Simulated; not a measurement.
**F₂GeH₄OSi: one molecule under many settings**

How do the results and run time of F₂GeH₄OSi respond when the settings are drawn wide?

The runs use an electronic-structure code, Gaussian basis; the settings change from run to run.

1 further run of the same task is left out (it didn't finish).

### 1 The geometry

An earlier PBE0-D4 in a triple-zeta def2 set relaxation fixed the geometry.

SMILES `[F][GeH]([F])[O][SiH3]`, 9 atoms, charge 0, spin multiplicity 1.

Atoms are counted from 1 here; the program's logs count them from 0.

Bond lengths: F1–Ge2 1.717 Å, Ge2–F3 1.718 Å, Ge2–O4 1.730 Å, Ge2–H6 1.517 Å, O4–Si5 1.652 Å, Si5–H7 1.485 Å, Si5–H8 1.483 Å, Si5–H9 1.483 Å. Angles: F1–Ge2–F3 104.7°, F1–Ge2–O4 108.4°, F1–Ge2–H6 111.1°, F3–Ge2–O4 108.3°, F3–Ge2–H6 111.3°, O4–Ge2–H6 112.7°, Ge2–O4–Si5 137.1°, O4–Si5–H7 110.5°, O4–Si5–H8 107.9°, O4–Si5–H9 108.9°, H7–Si5–H8 110.0°, H7–Si5–H9 109.7°, H8–Si5–H9 109.8°.

### 2 LC-wPBE/def2-SVPD

Set apart from the defaults: a point charge of 2.00 e beside it.

Input file in.yaml:

```yaml
crystal:
  periodic: [false, false, false]
  atoms:
    - {symbol: F, position_ang: [1.781724, -1.296709, -1.079123]}
    - {symbol: Ge, position_ang: [1.497939, -0.386371, 0.349209]}
    - {symbol: F, position_ang: [2.068375, 1.191904, -0.019415]}
    - {symbol: O, position_ang: [-0.209627, -0.300153, 0.610195]}
    - {symbol: Si, position_ang: [-1.527291, 0.301746, -0.184112]}
    - {symbol: H, position_ang: [2.241763, -0.978120, 1.531401]}
    - {symbol: H, position_ang: [-1.172480, 0.663432, -1.579573]}
    - {symbol: H, position_ang: [-2.577051, -0.745071, -0.182214]}
    - {symbol: H, position_ang: [-2.014752, 1.503042, 0.536532]}
basis:
  gaussian: {orbitals: def2-SVPD, point_charges: [{charge: 2.00, position_ang: [6.452, 0.156, 0.490]}]}
hamiltonian: {xc: {name: LC-wPBE}}
output: {forces: true}
```

On the command line:

```bash
dft run in.yaml --threads 2 --pin off --events-out ev --progress --plain --max-ram 32768MiB --backend cpu
```

What it wrote, cut to the lines that bear on the results:

```text
Functional definition: LC-wPBE
  name "LC-wPBE"
  cite "Vydrov & Scuseria, J. Chem. Phys. 125, 234109 (2006) doi:10.1063/1.2409292"
  cite "Heyd & Scuseria, J. Chem. Phys. 120, 7274 (2004) doi:10.1063/1.1668634"
  cite "Ernzerhof & Perdew, J. Chem. Phys. 109, 3313 (1998) doi:10.1063/1.476928"
  cite "Perdew, Burke & Ernzerhof, Phys. Rev. Lett. 77, 3865 (1996) doi:10.1103/PhysRevLett.77.3865"
  parent pbe
[...]
1448 factors; their error is unknown
661 factors; integrals over basis functions are off by at most 3.6e-5 eV
[...]
mean field -71916.81606516 eV, -2642.8942434259 hartree, gradient 3.7e-5 eV, S^2 0.000000; 0 other end points of the search recorded, 0 dependent functions left out
[...]
reference -71916.81606517 eV, -2642.8942434262 hartree; 38, 38 occupied and 125, 125 virtual orbitals, 1448 factors
Total energy: -71916.81606517 eV, -2642.8942434262 hartree
Atom 0 at     1.781724    -1.296709    -1.079123 Å, force     0.576444    -0.090564    -0.218719 eV/Å
Atom 1 at     1.497939    -0.386371     0.349209 Å, force    -2.487033    -0.567140     0.544288 eV/Å
Atom 2 at     2.068375     1.191904    -0.019415 Å, force     0.919879     0.518225    -0.097650 eV/Å
Atom 3 at    -0.209627    -0.300153     0.610195 Å, force     2.284004    -0.543606     0.639743 eV/Å
Atom 4 at    -1.527291     0.301746    -0.184112 Å, force    -1.807867     0.597301    -0.762959 eV/Å
Atom 5 at     2.241763    -0.978120     1.531401 Å, force     0.233921     0.067421    -0.068695 eV/Å
Atom 6 at    -1.172480     0.663432    -1.579573 Å, force     0.178039    -0.023190    -0.006343 eV/Å
Atom 7 at    -2.577051    -0.745071    -0.182214 Å, force     0.102788    -0.040701     0.024977 eV/Å
Atom 8 at    -2.014752     1.503042     0.536532 Å, force     0.124169     0.002111     0.048331 eV/Å
Dipole moment:    -0.598445    -0.132866     0.303783 e Å
```

Run time: 8.6 s. Hardware: 2 threads, shared host.

Largest force 2.608 eV/Å, dipole 3.29 D.

### 3 B97M-V/cc-pVTZ

This run has atoms shaken by 0.15 Å, high accuracy.

Input file in.yaml:

```yaml
crystal:
  periodic: [false, false, false]
  atoms:
    - {symbol: F, position_ang: [1.983053, -1.205158, -1.038126]}
    - {symbol: Ge, position_ang: [1.574723, -0.322919, 0.532693]}
    - {symbol: F, position_ang: [2.155199, 1.275520, -0.041047]}
    - {symbol: O, position_ang: [-0.207398, -0.197370, 0.650342]}
    - {symbol: Si, position_ang: [-1.424880, 0.101441, -0.275669]}
    - {symbol: H, position_ang: [1.969469, -1.268765, 1.473454]}
    - {symbol: H, position_ang: [-1.160390, 0.391520, -1.577615]}
    - {symbol: H, position_ang: [-2.277054, -0.900253, -0.123036]}
    - {symbol: H, position_ang: [-2.077740, 1.458013, 0.486382]}
basis:
  gaussian: {orbitals: cc-pVTZ}
hamiltonian: {xc: {name: B97M-V}}
accuracy: high
```

Launched as before.

What it wrote, cut to the lines that bear on the results:

```text
Functional definition: B97M-V
  name "B97M-V"
  cite "Mardirossian & Head-Gordon, J. Chem. Phys. 142, 074111 (2015) doi:10.1063/1.4907719"
  cite "Becke, J. Chem. Phys. 107, 8554 (1997) doi:10.1063/1.475007"
  cite "Vydrov & Van Voorhis, J. Chem. Phys. 133, 244103 (2010) doi:10.1063/1.3521275"
  # Of w^i u^j: cxij and so on, Table III.
[...]
  gx(w, u) = cx00 + cx01*u + cx02*u^2 + (cx10 + cx11*u)*w
  gss(w, u) = css00 + css02*u^2 + css10*w + (css32*w^3 + css42*w^4)*u^2
  gos(w, u) = cos00 + cos01*u + cos03*u^3 + cos10*w + cos32*w^3*u^2
[...]
      + integral(e_c_pw_mod_opposite_spin*gos(b97_w_opposite, b97_u_opposite)) + vv10(b, c)
3791 factors; integrals over basis functions are off by at most 2.2e-8 eV
[...]
mean field -71933.05468027 eV, -2643.4910015241 hartree, gradient 3.2e-8 eV, S^2 0.000000; 0 other end points of the search recorded, 0 dependent functions left out
reference -71933.05468735 eV, -2643.4910017846 hartree; 38, 38 occupied and 185, 185 virtual orbitals, 3791 factors
Total energy: -71933.05468735 eV, -2643.4910017846 hartree
```

Wall time 88 s (2 threads, shared host); peak memory 1.5 GiB.

### 4 wB97X-V/def2-SVPD

Options: the search for lower states set to full.

Input file in.yaml:

```yaml
crystal:
  periodic: [false, false, false]
  atoms:
    - {symbol: F, position_ang: [1.781724, -1.296709, -1.079123]}
    - {symbol: Ge, position_ang: [1.497939, -0.386371, 0.349209]}
    - {symbol: F, position_ang: [2.068375, 1.191904, -0.019415]}
    - {symbol: O, position_ang: [-0.209627, -0.300153, 0.610195]}
    - {symbol: Si, position_ang: [-1.527291, 0.301746, -0.184112]}
    - {symbol: H, position_ang: [2.241763, -0.978120, 1.531401]}
    - {symbol: H, position_ang: [-1.172480, 0.663432, -1.579573]}
    - {symbol: H, position_ang: [-2.577051, -0.745071, -0.182214]}
    - {symbol: H, position_ang: [-2.014752, 1.503042, 0.536532]}
basis:
  gaussian: {orbitals: def2-SVPD}
hamiltonian: {xc: {name: wB97X-V}}
scf: {lower_state_search: full}
output: {forces: true}
```

The command is unchanged.

What it wrote, cut to the lines that bear on the results:

```text
Functional definition: wB97X-V
  name "wB97X-V"
  cite "Mardirossian & Head-Gordon, Phys. Chem. Chem. Phys. 16, 9904 (2014) doi:10.1039/C3CP54374A"
  cite "Becke, J. Chem. Phys. 107, 8554 (1997) doi:10.1063/1.475007"
  cite "Vydrov & Van Voorhis, J. Chem. Phys. 133, 244103 (2010) doi:10.1063/1.3521275"
[...]
      + integral(e_c_pw_opposite_spin*poly(b97_u_opposite, cos0, cos1)) + vv10(b, c)
1578 factors; integrals over basis functions are off by at most 1.1e-3 eV
543 factors; integrals over basis functions are off by at most 1.3e-5 eV
[...]
mean field -71921.67440897 eV, -2643.0727842677 hartree, gradient 2.4e-5 eV, S^2 0.000000; 0 other end points of the search recorded, 0 dependent functions left out
[...]
reference -71921.67440630 eV, -2643.0727841698 hartree; 38, 38 occupied and 125, 125 virtual orbitals, 1578 factors
Total energy: -71921.67440630 eV, -2643.0727841698 hartree
Atom 0 at     1.781724    -1.296709    -1.079123 Å, force     0.071605    -0.253440    -0.448565 eV/Å
Atom 1 at     1.497939    -0.386371     0.349209 Å, force    -0.010912    -0.283266     0.651287 eV/Å
Atom 2 at     2.068375     1.191904    -0.019415 Å, force     0.149949     0.476669    -0.136043 eV/Å
Atom 3 at    -0.209627    -0.300153     0.610195 Å, force     0.673477    -0.336540     0.463299 eV/Å
Atom 4 at    -1.527291     0.301746    -0.184112 Å, force    -0.844741     0.355700    -0.450881 eV/Å
Atom 5 at     2.241763    -0.978120     1.531401 Å, force    -0.001843     0.017415    -0.040158 eV/Å
Atom 6 at    -1.172480     0.663432    -1.579573 Å, force     0.053916     0.017317    -0.095065 eV/Å
Atom 7 at    -2.577051    -0.745071    -0.182214 Å, force    -0.067525    -0.073389     0.001553 eV/Å
Atom 8 at    -2.014752     1.503042     0.536532 Å, force    -0.023926     0.079534     0.054573 eV/Å
Dipole moment:    -0.106701    -0.125808     0.351712 e Å
```

Run time: 26 s. Hardware: 2 threads, shared host; peak memory 0.69 GiB.

Largest force 1.021 eV/Å, dipole 1.87 D.

### 5 r2SCAN50/6-31G*

Set apart from the defaults: unrestricted orbitals, D3(BJ) with three-body dispersion.

Edit in.yaml of step 4 so:

```diff
@@ -13,5 +13,5 @@
 basis:
-  gaussian: {orbitals: def2-SVPD}
-hamiltonian: {xc: {name: wB97X-V}}
-scf: {lower_state_search: full}
+  gaussian: {orbitals: "6-31G*"}
+magnetization: {spin_polarized: true, initial_magnetization: 0}
+hamiltonian: {xc: {name: r2SCAN50}, dispersion: d3bjatm}
 output: {forces: true}
```

Same command.

What it wrote, cut to the lines that bear on the results:

```text
Functional definition: r2SCAN50
  name "r2SCAN50"
  cite "Bursch, Neugebauer, Ehlert & Grimme, J. Chem. Phys. 156, 134105 (2022) doi:10.1063/5.0086040"
  cite "Furness, Kaplan, Ning, Perdew & Sun, J. Phys. Chem. Lett. 11, 8208 (2020) doi:10.1021/acs.jpclett.0c02405"
  cite "Furness, Kaplan, Ning, Perdew & Sun, J. Phys. Chem. Lett. 11, 9248 (2020) doi:10.1021/acs.jpclett.0c03077"
  parent r2scan
[...]
978 factors; integrals over basis functions are off by at most 7.5e-4 eV
[...]
mean field -71929.50970083 eV, -2643.3607259328 hartree, gradient 5.4e-5 eV, S^2 0.000000; 0 other end points of the search recorded, 0 dependent functions left out
[...]
reference -71929.50971091 eV, -2643.3607263033 hartree; 38, 38 occupied and 69, 69 virtual orbitals, 978 factors
Total energy: -71929.57340468 eV, -2643.3630670061 hartree
Atom 0 at     1.781724    -1.296709    -1.079123 Å, force    -0.113391     0.375214     0.568742 eV/Å
Atom 1 at     1.497939    -0.386371     0.349209 Å, force    -0.014460     0.223072    -0.533090 eV/Å
Atom 2 at     2.068375     1.191904    -0.019415 Å, force    -0.245545    -0.634435     0.136374 eV/Å
Atom 3 at    -0.209627    -0.300153     0.610195 Å, force     0.404852    -0.032867    -0.036634 eV/Å
Atom 4 at    -1.527291     0.301746    -0.184112 Å, force    -0.064480     0.039294    -0.038261 eV/Å
Atom 5 at     2.241763    -0.978120     1.531401 Å, force    -0.098852     0.073255    -0.142094 eV/Å
Atom 6 at    -1.172480     0.663432    -1.579573 Å, force    -0.061290    -0.046312     0.195263 eV/Å
Atom 7 at    -2.577051    -0.745071    -0.182214 Å, force     0.137937     0.168905    -0.022399 eV/Å
Atom 8 at    -2.014752     1.503042     0.536532 Å, force     0.055229    -0.166127    -0.127900 eV/Å
Dipole moment:    -0.102305    -0.114581     0.329771 e Å
```

Run time: 13 s. Hardware: 2 threads, shared host.

Largest force 0.694 eV/Å, dipole 1.75 D, ⟨S²⟩ 0.000.

### 6 B2GP-PLYP/ANO-RCC-VTZP

Edit in.yaml of step 5 so:

```diff
@@ -13,5 +13,4 @@
 basis:
-  gaussian: {orbitals: "6-31G*"}
-magnetization: {spin_polarized: true, initial_magnetization: 0}
-hamiltonian: {xc: {name: r2SCAN50}, dispersion: d3bjatm}
+  gaussian: {orbitals: ANO-RCC-VTZP}
+hamiltonian: {xc: {name: B2GP-PLYP}}
 output: {forces: true}
```

The command is unchanged.

What it wrote, cut to the lines that bear on the results:

```text
Functional definition: B2GP-PLYP
  name "B2GP-PLYP"
  cite "Karton, Tarnopolsky, Lamère, Schatz & Martin, J. Phys. Chem. A 112, 12868 (2008) doi:10.1021/jp801805p"
  cite "Becke, Phys. Rev. A 38, 3098 (1988) doi:10.1103/PhysRevA.38.3098"
  cite "Lee, Yang & Parr, Phys. Rev. B 37, 785 (1988) doi:10.1103/PhysRevB.37.785"
[...]
1353 factors; integrals over basis functions are off by at most 9.9e-4 eV
[...]
mean field -72529.06092984 eV, -2665.3938272085 hartree, gradient 2.6e-6 eV, S^2 0.000000; 0 other end points of the search recorded, 0 dependent functions left out
17 core orbitals not correlated: weight in the atoms' cores, before any rotation towards them, 1.000 or more for the frozen orbitals, at most 0.000 for the correlated occupied ones
reference -72529.06108746 eV, -2665.3938330010 hartree; 21, 21 occupied and 185, 185 virtual orbitals, 1353 factors
second order -42.19356540 eV of doubles, -0.00000000 eV of singles
[...]
Total energy: -72544.25077101 eV, -2665.9520435753 hartree
Relativity: scalar
Atom 0 at     1.781724    -1.296709    -1.079123 Å, force    -0.015135     0.067472     0.093583 eV/Å
Atom 1 at     1.497939    -0.386371     0.349209 Å, force     0.068402    -0.135280     0.290912 eV/Å
Atom 2 at     2.068375     1.191904    -0.019415 Å, force    -0.034308    -0.107550     0.018063 eV/Å
Atom 3 at    -0.209627    -0.300153     0.610195 Å, force     0.359221    -0.073641     0.046677 eV/Å
Atom 4 at    -1.527291     0.301746    -0.184112 Å, force    -0.359623     0.149876    -0.190330 eV/Å
Atom 5 at     2.241763    -0.978120     1.531401 Å, force    -0.213933     0.179055    -0.360888 eV/Å
Atom 6 at    -1.172480     0.663432    -1.579573 Å, force    -0.035457    -0.053520     0.193096 eV/Å
Atom 7 at    -2.577051    -0.745071    -0.182214 Å, force     0.156194     0.144951     0.004711 eV/Å
Atom 8 at    -2.014752     1.503042     0.536532 Å, force     0.074640    -0.171363    -0.095825 eV/Å
Dipole moment:    -0.101539    -0.135141     0.370940 e Å
```

It took 97 s on 2 threads, shared host; peak memory 0.92 GiB.

Largest force 0.456 eV/Å, dipole 1.96 D.

[end of part 1 of 2]

Hardware used for the timed runs behind this: 2 threads (processor not recorded), plus one NVIDIA H100 GPU for one of the runs. Some GPUs were shared, and the program was a development build.
